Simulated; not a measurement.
# InBi: energies, forces and stress near the listed structure

A set of self-consistent runs on InBi under distortions that keep the symmetry, to map its energy surface near the listed cell.

The COD entry's cell or inner coordinates are ideal or old and differ from later refinements, so a difference from it is no clean test against experiment.

Program: an electronic-structure code. Level of theory: DFT r2SCAN, scalar-relativistic, plane waves, PAW. These are calculated values, not measurements.

1 further run of the same task is left out (set aside as unsound or not needed).

## Step 1: Starting point

Symmetry: P4/nmm, No. 129, tetragonal system. The conventional cell has a = 4.959 Å, b = 4.959 Å, c = 4.840 Å, α = 90.00°, β = 90.00°, γ = 90.00°. Around In (site symmetry -4m2) lie 4 Bi at 3.12 Å and 4 In at 3.51 Å. Around Bi (site symmetry 4mm) lie 4 In at 3.12 Å.

As a file:

```xyz
4
Lattice="4.9589 0.0000 0.0000 0.0000 4.9589 0.0000 0.0000 0.0000 4.8396" Properties=species:S:1:pos:R:3 pbc="T T T"
In    0.0000    0.0000    0.0000
In    2.4794    2.4794    0.0000
Bi    0.0000    2.4794    1.8962
Bi    2.4794    0.0000    2.9434
```

The structure comes from the Crystallography Open Database.

## Step 2: A change within the space group

What differs from the listed cell: strain xx, yy, zz, yz, xz, xy = -4.8, -4.8, -1.8, +0.0, +0.0, +0.0 %; atoms moved by 0.03 Å root mean square, at most 0.04 Å.

input.yaml reads:

```yaml
crystal:
  lattice:
    - [4.720476088, 0.0, 0.0]
    - [0.0, 4.720476088, 0.0]
    - [0.0, 0.0, 4.752100032]
  atoms:
    - { symbol: In, position: [0.0, 0.0, 0.0] }
    - { symbol: In, position: [0.5, 0.5, 0.0] }
    - { symbol: Bi, position: [0.0, 0.5, 0.383033489] }
    - { symbol: Bi, position: [0.5, 0.0, 0.616966511] }
basis:
  ecutwfc: 500
kpoints:
  mp_grid: { grid: [8, 8, 10] }
hamiltonian:
  xc: r2scan
scf:
  occupations: { method: gaussian, width: 0.1 }
output:
  forces: true
  stress: true
  eigenvalues: true
```

Started as:

```sh
$ dft run input.yaml --threads 1 --pin off --max-ram 2560MiB --backend cpu --events-out ev --progress --plain --runs-dir out
```

Output:

```text
Warning: RAYON_NUM_THREADS=1 ignored (pool sized by the plan → 1); use --threads N
Engine: dft, aarch64-unknown-linux-gnu
Pseudopotentials: kind: paw
Pseudopotential: In, paw, valence charge 13, recommended cutoff 500 eV (meta_gga), In.paw
Pseudopotential: Bi, paw, valence charge 15, recommended cutoff 500 eV (meta_gga), Bi.paw
Functional definition: r2SCAN
  parameter k0 = 0.174
  parameter k1 = 0.065
  parameter a1 = 4.9479
  exchange = r2scan_x(k0 = k0, k1 = k1, a1 = a1)
  correlation = r2scan_c
Crystal: 4 atoms, lattice volume = 105.891 Å³
Basis set: ecut = 500 eV, 2721 PW (Γ), exchange–correlation on 144×144×144 points (64 copies of the dense FFT grid, shifted against one another)
Bands: 34, of which v1, the nominal top of the filled ones, is band 28 counted from 1 (27 counted from 0)
Symmetry: 16 space group operations
Space group: P4/nmm (ITA 129), of the structure as read, at distance tolerance 4.7e-5 Å
k-points: 90 of 640
Non-local potential: In, projectors of the file, l = 0: 2, l = 1: 2, l = 2: 2, l = 3: 2
Non-local potential: Bi, projectors of the file, l = 0: 2, l = 1: 2, l = 2: 2, l = 3: 2
PAW form: soft (Blöchl's): semilocal exchange-correlation on the pseudo side does not see the compensation charge
PAW frozen core: In, regenerated for the run's functional (the file was generated under x = pbe(κ = 0.804, μ = 0.2195149727645171), c = pbe(β = 0.06672455060314922))
PAW frozen core: Bi, regenerated for the run's functional (the file was generated under x = pbe(κ = 0.804, μ = 0.2195149727645171), c = pbe(β = 0.06672455060314922))
PAW one-centre angular grid: In, 590 points (default); XC on 289 of its mesh's 2783 points in the sphere
PAW one-centre angular grid: Bi, 590 points (default); XC on 160 Gauss nodes
Initial density: superposition of atomic densities (neutral atoms: chi_scale 0, normalization atom), corrected by the library's trained network
Initial wavefunctions: pseudopotential atomic-orbital guess
Functional: x = r2scan, c = r2scan; τ floored in thin density (d = 2e-4 eV/Å³)
SCF iter   1: F=—  HF=-36045.356238 eV  |F-HF|=—  |Δ(HF+E_count)|=         —  Δρ=7.01e-3  dr2=5.02e-2  dr2_τ=9.30e-3  ethr=1.77e-3  ⟨swp⟩=7.4  Hψ=13299  notcnv=0
preconditioner: auto → Kerker (q_TF=auto, 2.453 Å⁻¹)  [metal: Δε(μ)=0.029 eV  Ē_g=18.767 eV  σ=0.100 eV  W_gap=0.16  n_scr=26 (ndim 8)  ℏωp=27.0 eV  f_vac=0.000  D(μ)=0.83/eV (n_scr^D=0)]
SCF iter   2: F=—  HF=-36045.399491 eV  |F-HF|=—  |Δ(HF+E_count)|=   4.33e-2  Δρ=3.93e-3  dr2=2.15e-2  dr2_τ=2.38e-4  ethr=8.96e-5  ⟨swp⟩=2.0  Hψ=4869  notcnv=0  defer=120
SCF iter   3: F=—  HF=-36045.398898 eV  |F-HF|=—  |Δ(HF+E_count)|=   5.93e-4  Δρ=8.47e-4  dr2=1.67e-3  dr2_τ=3.47e-5  ethr=3.84e-5  ⟨swp⟩=3.0  Hψ=5436  notcnv=0  defer=120
SCF iter   4: F=—  HF=-36045.399009 eV  |F-HF|=—  |Δ(HF+E_count)|=   1.11e-4  Δρ=2.47e-4  dr2=1.16e-4  dr2_τ=1.08e-6  ethr=2.97e-6  ⟨swp⟩=2.0  Hψ=3497  notcnv=0  defer=120
SCF iter   5: F=—  HF=-36045.399037 eV  |F-HF|=—  |Δ(HF+E_count)|=   2.81e-5  Δρ=5.44e-5  dr2=4.30e-6  dr2_τ=7.73e-8  ethr=2.08e-7  ⟨swp⟩=2.0  Hψ=3651  notcnv=0  defer=120
SCF iter   6: F=—  HF=-36045.399046 eV  |F-HF|=—  |Δ(HF+E_count)|=   8.86e-6  Δρ=1.97e-5  dr2=5.87e-7  dr2_τ=6.85e-9  ethr=7.67e-9  ⟨swp⟩=3.0  Hψ=5504  notcnv=0  defer=120
SCF iter   7: F=-36045.399046 eV  HF=-36045.399046 eV  |F-HF|=2.01e-8  |Δ(HF+E_count)|=   3.78e-7  Δρ=5.75e-6  dr2=5.93e-8  dr2_τ=5.30e-10  ethr=1.79e-10  ⟨swp⟩=10.3  Hψ=15159  notcnv=0
SCF 1 converged in 7 iterations: F = -36045.399046 eV  dr2 = 5.93e-8
SCF converged after 7 iterations
Free energy (F): -36045.399046 eV
Harris-Foulkes:  -36045.399046 eV  (|F-HF|=2.01e-8)
Internal energy: -36045.394550 eV  (E = F + TS)
E sigma→0 (E₀):  -36045.396798 eV
Entropy (-TS):   -0.004496 eV (-1.124 meV/atom)
Fermi energy:    12.107858 eV
--- Per-component energies (eV) ---
  E_band       = -183.904863
  E_kinetic    = 1094.578430
  E_local      = -4873.483172  (includes V_loc(G=0)·N_el)
  E_nonlocal   = 1855.059819
  E_hartree    = 1722.868058
  E_xc         = -687.826419
  E_vxc        = -532.279832  (∫ρ·V_xc dr)
  E_paw        = -29742.164822  (= ΣΔE_a)
  E_vpaw       = -1210.313834  (= ΣTr[D̂ρ^β])
  E_aug_tail   = -0.000547  (compensation charges beyond the density's cutoff)
  E_vtau       = 36.798012  (kinetic-family band-sum trace: ∫τ·v_τ [+ j·A + Jᵃ·Aᵃ] dr)
  E_ewald      = -5418.108082
  E_core_change = 3.682186  (= ΣΔE_core)
  E_smearing   = -0.004496  (= −TS)
  E_closure    = -0.000000  (closes the sum)
  Σ components = -36045.399046   (vs F -36045.399046, Δ=0.00e0)
--- Forces (eV/Å), atoms counted from 1 ---
  atom   1  In     0.00000000     0.00000000     0.00000000
  atom   2  In     0.00000000     0.00000000    -0.00000000
  atom   3  Bi     0.00000000     0.00000000     0.33429506
  atom   4  Bi     0.00000000     0.00000000    -0.33429506
  max |Σ_I F_I| component: 0.00e0 eV/Å
--- Stress (GPa, compression-positive) ---
        9.365204       0.000000       0.000000
        0.000000       9.365204       0.000000
        0.000000       0.000000       9.680514
  P = ⅓ Tr σ = 9.4703 GPa (94.703 kbar)
--- Band table (eV; the first three rows and the last of 90) ---
  k-point 0: bands = ["-11.4300", "-11.4099", "-11.3576", "-11.3576", "-11.3506", "-11.3506", "-11.3392", "-11.3227", "-11.3204", "-11.2499", "-3.4713", "-3.4472", "-3.2989", "-3.2662", "-3.2662", "-3.1483", "-3.1483", "-3.0976", "-3.0899", "-2.9419", "-1.4064", "2.1726", "7.1745", "8.0732", "8.0732", "9.5921", "9.6798", "13.2956", "13.3272", "13.3272", "15.5330", "15.5330", "15.8522", "16.0770"]
  k-point 1: bands = ["-11.4297", "-11.4095", "-11.3575", "-11.3575", "-11.3507", "-11.3507", "-11.3386", "-11.3220", "-11.3206", "-11.2502", "-3.4721", "-3.4473", "-3.2972", "-3.2691", "-3.2691", "-3.1492", "-3.1492", "-3.0964", "-3.0900", "-2.9418", "-1.3460", "2.0835", "6.8621", "8.1599", "8.1599", "9.6323", "10.1688", "13.0183", "13.1282", "13.1282", "15.4518", "15.4759", "15.4759", "16.4669"]
  k-point 2: bands = ["-11.4289", "-11.4085", "-11.3573", "-11.3573", "-11.3510", "-11.3510", "-11.3368", "-11.3211", "-11.3202", "-11.2508", "-3.4737", "-3.4476", "-3.2931", "-3.2767", "-3.2767", "-3.1516", "-3.1516", "-3.0935", "-3.0900", "-2.9418", "-1.1694", "1.8221", "6.3471", "8.4167", "8.4167", "9.7467", "11.0444", "12.5571", "12.5571", "12.6892", "14.6753", "15.5217", "15.5217", "17.2302"]
  k-point 89: bands = ["-11.3675", "-11.3675", "-11.3580", "-11.3580", "-11.3574", "-11.3574", "-11.3547", "-11.3547", "-11.2966", "-11.2966", "-3.4458", "-3.4458", "-3.3365", "-3.3365", "-3.1990", "-3.1990", "-3.1303", "-3.1303", "-3.0588", "-3.0588", "1.1994", "1.1994", "6.6268", "6.6268", "7.1745", "7.1745", "7.6863", "7.6863", "17.5522", "17.5522", "18.6698", "18.6698", "20.1121", "20.1121"]
```

Run time: 36 s. Hardware: 1 thread of Arm Neoverse V2, shared host; peak memory 0.73 GiB.

## Step 3: All points side by side

```
step                             case  energy (meV/atom)  pressure (GPa)  largest force (eV/Å)  gap on the mesh (eV)
             listed cell, run earlier                  0             1.0                  0.21                  0.00
   2  a change within the space group              +95.1             9.5                  0.33                  0.00
```

Energies are counted from the listed cell, with the smearing taken to zero. A gap of 0.00 means none on the mesh at this level.

The listed cell carries 1.0 GPa and forces up to 0.21 eV/Å at this level, so it is not this functional's equilibrium. No comparable point lies below the listed cell. The runs treat Bi without spin-orbit coupling.
